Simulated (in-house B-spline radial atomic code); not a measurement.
# U⁶¹⁺: excited configurations

Wanted: excitation energies of U⁶¹⁺ as differences of total energies (ΔSCF).

Program: in-house B-spline radial atomic code version 1. Level of theory: Dirac-Hartree-Fock, average of configuration, Fermi nucleus, basis-set limit. These are calculated values, not measurements, unless marked.

## 1. Starting point

| Quantity | Value |
| --- | --- |
| element | uranium (Z = 92) |
| charge | +61 |
| electrons | 31 |
| configuration | [Ar] 3d10 4s2 4p1 |
| Hamiltonian | Dirac-Coulomb |
| nucleus | Fermi, rms radius 5.857 fm |

Outer shells as boxes (Hund's rule):

[Ar] 3d10 4s2 4p1
```
[Ar] core
3d [↑↓][↑↓][↑↓][↑↓][↑↓]
4s [↑↓]
4p [↑ ][  ][  ]
```

The boxes draw the filling by Hund's rule, which heavy ions in jj coupling don't follow; these runs average over all states of the configuration.

Input settings:

```ini
Z = 92
electrons = 31.0
configuration = [Ar] 3d10 4s2 4p1
hamiltonian = dirac
method = hf
spin_polarised = False
nucleus = fermi
rms_radius = 5.8571
mass_number = 238
atomic_mass = 238.050786936
speed_of_light = 137.035999084
```

This reference run was done before. Its total energy is -24895.556899 hartree, and its levels are (the highest eight at most):

```
orbital  occupation  energy (eV)  <r> (bohr)
  3s1/2           2     -9106.69      0.1443
  3p1/2           2     -8754.02      0.1356
  3p3/2           4     -7818.78      0.1523
  3d3/2           4     -7288.05      0.1312
  3d5/2           6     -7097.04      0.1362
  4s1/2           2     -4447.58      0.2866
  4p1/2    0.333333     -4307.29      0.2810
  4p3/2    0.666667     -3987.34      0.3046
```

## 2. Run with [Ar] 3d9 4s2 4p1 8p1

The settings differ from step 1 so:

```diff
@@ -2,3 +2,3 @@
 electrons = 31.0
-configuration = [Ar] 3d10 4s2 4p1
+configuration = [Ar] 3d9 4s2 4p1 8p1
 hamiltonian = dirac
```

The program writes no log. Results of the run, from its result record (rounded, main fields):

```text
{
  "status": "converged",
  "iterations": 11,
  "energy [hartree]": {"total": -24665.5252738, "kinetic": 30791.3619823, "nuclear": -58990.8440108, "coulomb": 3844.52817504, "exact_exchange": -310.571420253},
  "breit [hartree]": {"gaunt": 38.91829, "retardation": -3.92812, "frequency_dependence": -0.9705825},
  "qed [hartree]": {"self_energy": 33.83997, "uehling": -8.450388, "wichmann_kroll": 0.4499711},
  "total_with_corrections [hartree]": -24605.6309767,
  "orbitals [hartree, bohr; first row names the columns]": [
    ["name", "occ", "eps", "<r>"],
    ["1s1/2", 2.0, -4423.9624, 0.013656],
    ["2s1/2", 2.0, -948.13434, 0.056374],
    ["2p1/2", 2.0, -918.99131, 0.045704],
    ["2p3/2", 4.0, -777.43518, 0.055807],
    ["3s1/2", 2.0, -339.5334, 0.14381],
    ["3p1/2", 2.0, -326.68126, 0.13505],
    ["3p3/2", 4.0, -292.0038, 0.15166],
    ["3d3/2", 3.6, -273.14469, 0.13041],
    ["3d5/2", 5.4, -266.03697, 0.13535],
    ["4s1/2", 2.0, -166.31772, 0.28454],
    ["4p1/2", 0.33333, -161.00058, 0.27954],
    ["4p3/2", 0.66667, -148.99671, 0.30303],
    ["8p1/2", 0.33333, -34.444358, 1.3431],
    ["8p3/2", 0.66667, -33.257753, 1.3927]
  ],
  "sum_r [bohr^k]": {"-1": 641.354, "1": 5.059864, "2": 2.811207},
  "energy_minus_base [hartree]": 230.031625,
  "energy_minus_base_with_corrections [hartree]": 229.754653
}
```

It took 1.3 s on 1 thread, shared host.

energy_minus_base is the energy less that of the reference run.

## 3. [Ar] 3d10 4s2 6f1

The settings differ from step 2 so:

```diff
@@ -2,3 +2,3 @@
 electrons = 31.0
-configuration = [Ar] 3d9 4s2 4p1 8p1
+configuration = [Ar] 3d10 4s2 6f1
 hamiltonian = dirac
```

Results of the run:

```text
{
  "status": "converged",
  "iterations": 8,
  "energy [hartree]": {"total": -24800.5316099, "kinetic": 30908.2566109, "nuclear": -59342.5879409, "coulomb": 3954.18087775, "exact_exchange": -320.381157548},
  "breit [hartree]": {"gaunt": 39.03294, "retardation": -3.937534, "frequency_dependence": -0.9607047},
  "qed [hartree]": {"self_energy": 33.79809, "uehling": -8.443784, "wichmann_kroll": 0.4495766},
  "total_with_corrections [hartree]": -24740.5578504,
  "orbitals [hartree, bohr; first row names the columns]": [
    ["name", "occ", "eps", "<r>"],
    ["1s1/2", 2.0, -4419.8977, 0.013656],
    ["2s1/2", 2.0, -943.83197, 0.05639],
    ["2p1/2", 2.0, -914.67898, 0.045719],
    ["2p3/2", 4.0, -773.15058, 0.055838],
    ["3s1/2", 2.0, -336.55792, 0.14422],
    ["3p1/2", 2.0, -323.61025, 0.13549],
    ["3p3/2", 4.0, -289.1831, 0.1522],
    ["3d3/2", 4.0, -269.78955, 0.13102],
    ["3d5/2", 6.0, -262.75084, 0.13602],
    ["4s1/2", 2.0, -164.5837, 0.28584],
    ["6f5/2", 0.42857, -55.545471, 0.7385],
    ["6f7/2", 0.57143, -55.313436, 0.74232]
  ],
  "sum_r [bohr^k]": {"-1": 645.1772, "1": 4.27568, "2": 1.24302},
  "energy_minus_base [hartree]": 95.0252892,
  "energy_minus_base_with_corrections [hartree]": 94.8277795
}
```

It took 0.5 s on 1 thread, shared host.

## 4. Run with [Ar] 3d10 4s1 4p1 5p1

The settings differ from step 3 so:

```diff
@@ -2,3 +2,3 @@
 electrons = 31.0
-configuration = [Ar] 3d10 4s2 6f1
+configuration = [Ar] 3d10 4s1 4p1 5p1
 hamiltonian = dirac
```

Results of the run:

```text
{
  "status": "converged",
  "iterations": 16,
  "energy [hartree]": {"total": -24823.5583756, "kinetic": 30915.2977021, "nuclear": -59392.34062, "coulomb": 3971.11311333, "exact_exchange": -317.628570976},
  "breit [hartree]": {"gaunt": 39.16438, "retardation": -3.964638, "frequency_dependence": -0.9771514},
  "qed [hartree]": {"self_energy": 33.6581, "uehling": -8.402433, "wichmann_kroll": 0.4475687},
  "total_with_corrections [hartree]": -24763.5975346,
  "orbitals [hartree, bohr; first row names the columns]": [
    ["name", "occ", "eps", "<r>"],
    ["1s1/2", 2.0, -4418.8753, 0.013656],
    ["2s1/2", 2.0, -942.98463, 0.056404],
    ["2p1/2", 2.0, -913.8753, 0.045723],
    ["2p3/2", 4.0, -772.3871, 0.055843],
    ["3s1/2", 2.0, -335.87361, 0.14438],
    ["3p1/2", 2.0, -323.04143, 0.13551],
    ["3p3/2", 4.0, -288.62411, 0.15222],
    ["3d3/2", 4.0, -269.18674, 0.13106],
    ["3d5/2", 6.0, -262.15353, 0.13606],
    ["4s1/2", 1.0, -164.43186, 0.28574],
    ["4p1/2", 0.33333, -147.53484, 0.25466],
    ["4p3/2", 0.66667, -136.76536, 0.27519],
    ["5p1/2", 0.33333, -106.6509, 0.50038],
    ["5p3/2", 0.66667, -100.08433, 0.53364]
  ],
  "sum_r [bohr^k]": {"-1": 645.7172, "1": 4.040819, "2": 0.9034201},
  "energy_minus_base [hartree]": 71.9985235,
  "energy_minus_base_with_corrections [hartree]": 71.7880953
}
```

Run time: 0.82 s. Hardware: 1 thread, shared host.

## 5. Run with [Ne] 3s2 3p5 3d10 4s2 4p1 7p1

The settings differ from step 4 so:

```diff
@@ -2,3 +2,3 @@
 electrons = 31.0
-configuration = [Ar] 3d10 4s1 4p1 5p1
+configuration = [Ne] 3s2 3p5 3d10 4s2 4p1 7p1
 hamiltonian = dirac
```

Results of the run:

```text
{
  "status": "converged",
  "iterations": 12,
  "energy [hartree]": {"total": -24641.2333511, "kinetic": 30724.1168809, "nuclear": -58915.629803, "coulomb": 3859.58718934, "exact_exchange": -309.307618425},
  "breit [hartree]": {"gaunt": 38.61511, "retardation": -3.886245, "frequency_dependence": -0.945366},
  "qed [hartree]": {"self_energy": 33.76601, "uehling": -8.44274, "wichmann_kroll": 0.4494487},
  "total_with_corrections [hartree]": -24581.6420134,
  "orbitals [hartree, bohr; first row names the columns]": [
    ["name", "occ", "eps", "<r>"],
    ["1s1/2", 2.0, -4424.3479, 0.013655],
    ["2s1/2", 2.0, -947.50007, 0.056365],
    ["2p1/2", 2.0, -918.44822, 0.045728],
    ["2p3/2", 4.0, -776.78178, 0.055851],
    ["3s1/2", 2.0, -338.65256, 0.14389],
    ["3p1/2", 1.6667, -326.22905, 0.13506],
    ["3p3/2", 3.3333, -291.63103, 0.15165],
    ["3d3/2", 4.0, -272.34048, 0.13053],
    ["3d5/2", 6.0, -265.26154, 0.13547],
    ["4s1/2", 2.0, -165.98001, 0.28469],
    ["4p1/2", 0.33333, -160.27747, 0.27993],
    ["4p3/2", 0.66667, -148.26333, 0.30356],
    ["7p1/2", 0.33333, -46.15363, 1.0048],
    ["7p3/2", 0.66667, -44.350337, 1.0477]
  ],
  "sum_r [bohr^k]": {"-1": 640.5364, "1": 4.706663, "2": 1.886734},
  "energy_minus_base [hartree]": 254.323548,
  "energy_minus_base_with_corrections [hartree]": 253.743617
}
```

Wall time 0.71 s (1 thread, shared host).

Radial density 4πr²n(r) and radial functions P(r) = rR(r):

```
r (bohr)      4πr²n    3p3/2    4p3/2    7p3/2
 0.00140      35.15   0.0225   0.0142   0.0045
 0.00212      57.09   0.0476   0.0300   0.0095
 0.00321      86.47   0.0988   0.0622   0.0196
 0.00486      118.2   0.1996   0.1255   0.0395
 0.00735      139.5   0.3866   0.2426   0.0763
  0.0111      137.3   0.7017   0.4386   0.1376
  0.0168      121.8   1.1565   0.7167   0.2231
  0.0255      134.5   1.6167   0.9806   0.2995
  0.0385      170.0   1.6471   0.9348   0.2686
  0.0583      150.1   0.6316   0.1897   0.0103
  0.0882      132.3  -1.3949  -1.0530  -0.3551
   0.133      139.6  -2.8006  -1.2277  -0.2197
   0.202      56.27  -2.0506   0.8036   0.4849
   0.306      18.00  -0.5579   2.1748  -0.1582
   0.462      2.501  -0.0410   0.9676  -0.6648
   0.700     0.8115  -0.0004   0.1665   0.9143
    1.06      1.524   0.0000  -0.0924  -1.1863
    1.60     0.1901   0.0000  -0.0366  -0.4658
    2.42  3.358e-05   0.0000  -0.0005  -0.0065
    3.67  3.130e-10   0.0000   0.0000   0.0000
```

On the record's full grid the radial density has clear maxima near r = 0.0090, 0.038, 0.11, 0.70, 1.1 bohr.

## 6. Configuration [Ar] 3d10 4s2 8d1

The settings differ from step 5 so:

```diff
@@ -2,3 +2,3 @@
 electrons = 31.0
-configuration = [Ne] 3s2 3p5 3d10 4s2 4p1 7p1
+configuration = [Ar] 3d10 4s2 8d1
 hamiltonian = dirac
```

Results of the run:

```text
{
  "status": "converged",
  "iterations": 8,
  "energy [hartree]": {"total": -24777.0248475, "kinetic": 30884.9858634, "nuclear": -59272.7795129, "coulomb": 3930.96170692, "exact_exchange": -320.192904901},
  "breit [hartree]": {"gaunt": 39.03365, "retardation": -3.936907, "frequency_dependence": -0.9608468},
  "qed [hartree]": {"self_energy": 33.79921, "uehling": -8.443927, "wichmann_kroll": 0.4495839},
  "total_with_corrections [hartree]": -24717.0489516,
  "orbitals [hartree, bohr; first row names the columns]": [
    ["name", "occ", "eps", "<r>"],
    ["1s1/2", 2.0, -4420.6594, 0.013656],
    ["2s1/2", 2.0, -944.61538, 0.05639],
    ["2p1/2", 2.0, -915.45681, 0.045719],
    ["2p3/2", 4.0, -773.93373, 0.055838],
    ["3s1/2", 2.0, -337.33061, 0.1442],
    ["3p1/2", 2.0, -324.38523, 0.13547],
    ["3p3/2", 4.0, -289.94873, 0.15218],
    ["3d3/2", 4.0, -270.5651, 0.131],
    ["3d5/2", 6.0, -263.52477, 0.136],
    ["4s1/2", 2.0, -165.25834, 0.2857],
    ["8d3/2", 0.4, -32.066533, 1.4019],
    ["8d5/2", 0.6, -31.798303, 1.4142]
  ],
  "sum_r [bohr^k]": {"-1": 644.4185, "1": 4.943647, "2": 2.846907},
  "energy_minus_base [hartree]": 118.532052,
  "energy_minus_base_with_corrections [hartree]": 118.336678
}
```

Run time: 0.76 s. Hardware: 1 thread, shared host.

## 7. All configurations in order

| net move | configuration | energy above the reference (eV) | with Breit, QED, recoil (eV) | largest <r> (bohr) |
| --- | --- | --- | --- | --- |
| 4s → 5p | [Ar] 3d10 4s1 4p1 5p1 | 1959.18 | 1953.45 | 0.534 |
| 4p → 6f | [Ar] 3d10 4s2 6f1 | 2585.77 | 2580.40 | 0.742 |
| 4p → 8d | [Ar] 3d10 4s2 8d1 | 3225.42 | 3220.11 | 1.41 |
| 3d → 8p | [Ar] 3d9 4s2 4p1 8p1 | 6259.48 | 6251.94 | 1.39 |
| 3p → 7p | [Ne] 3s2 3p5 3d10 4s2 4p1 7p1 | 6920.50 | 6904.72 | 1.05 |

Quantum defects of the promoted electron, δ = n − ζ/√(−2ε) with ζ = 62 and ε its orbital energy in hartree:

| promotion | δ |
| --- | --- |
| 4s → 5p | 0.665 |
| 4p → 6f | 0.111 |
| 4p → 8d | 0.239 |
| 3d → 8p | 0.443 |
| 3p → 7p | 0.461 |

What this shows: At the bottom stands 4s → 5p (1959.18 eV), at the top 3p → 7p (6920.50 eV). Koopmans' estimate of the ionisation threshold is 3987.34 eV; 2 configurations exceed it by over 2 % and could autoionise. Of those tabulated, the defect is largest for 5p (0.66) and least for 6f (0.11). Two partly filled shells share a symmetry and can mix in the average, which may lower the energy, for: 4s → 5p; 3d → 8p; 3p → 7p. These are averages over configurations, without correlation, not spectroscopic levels.
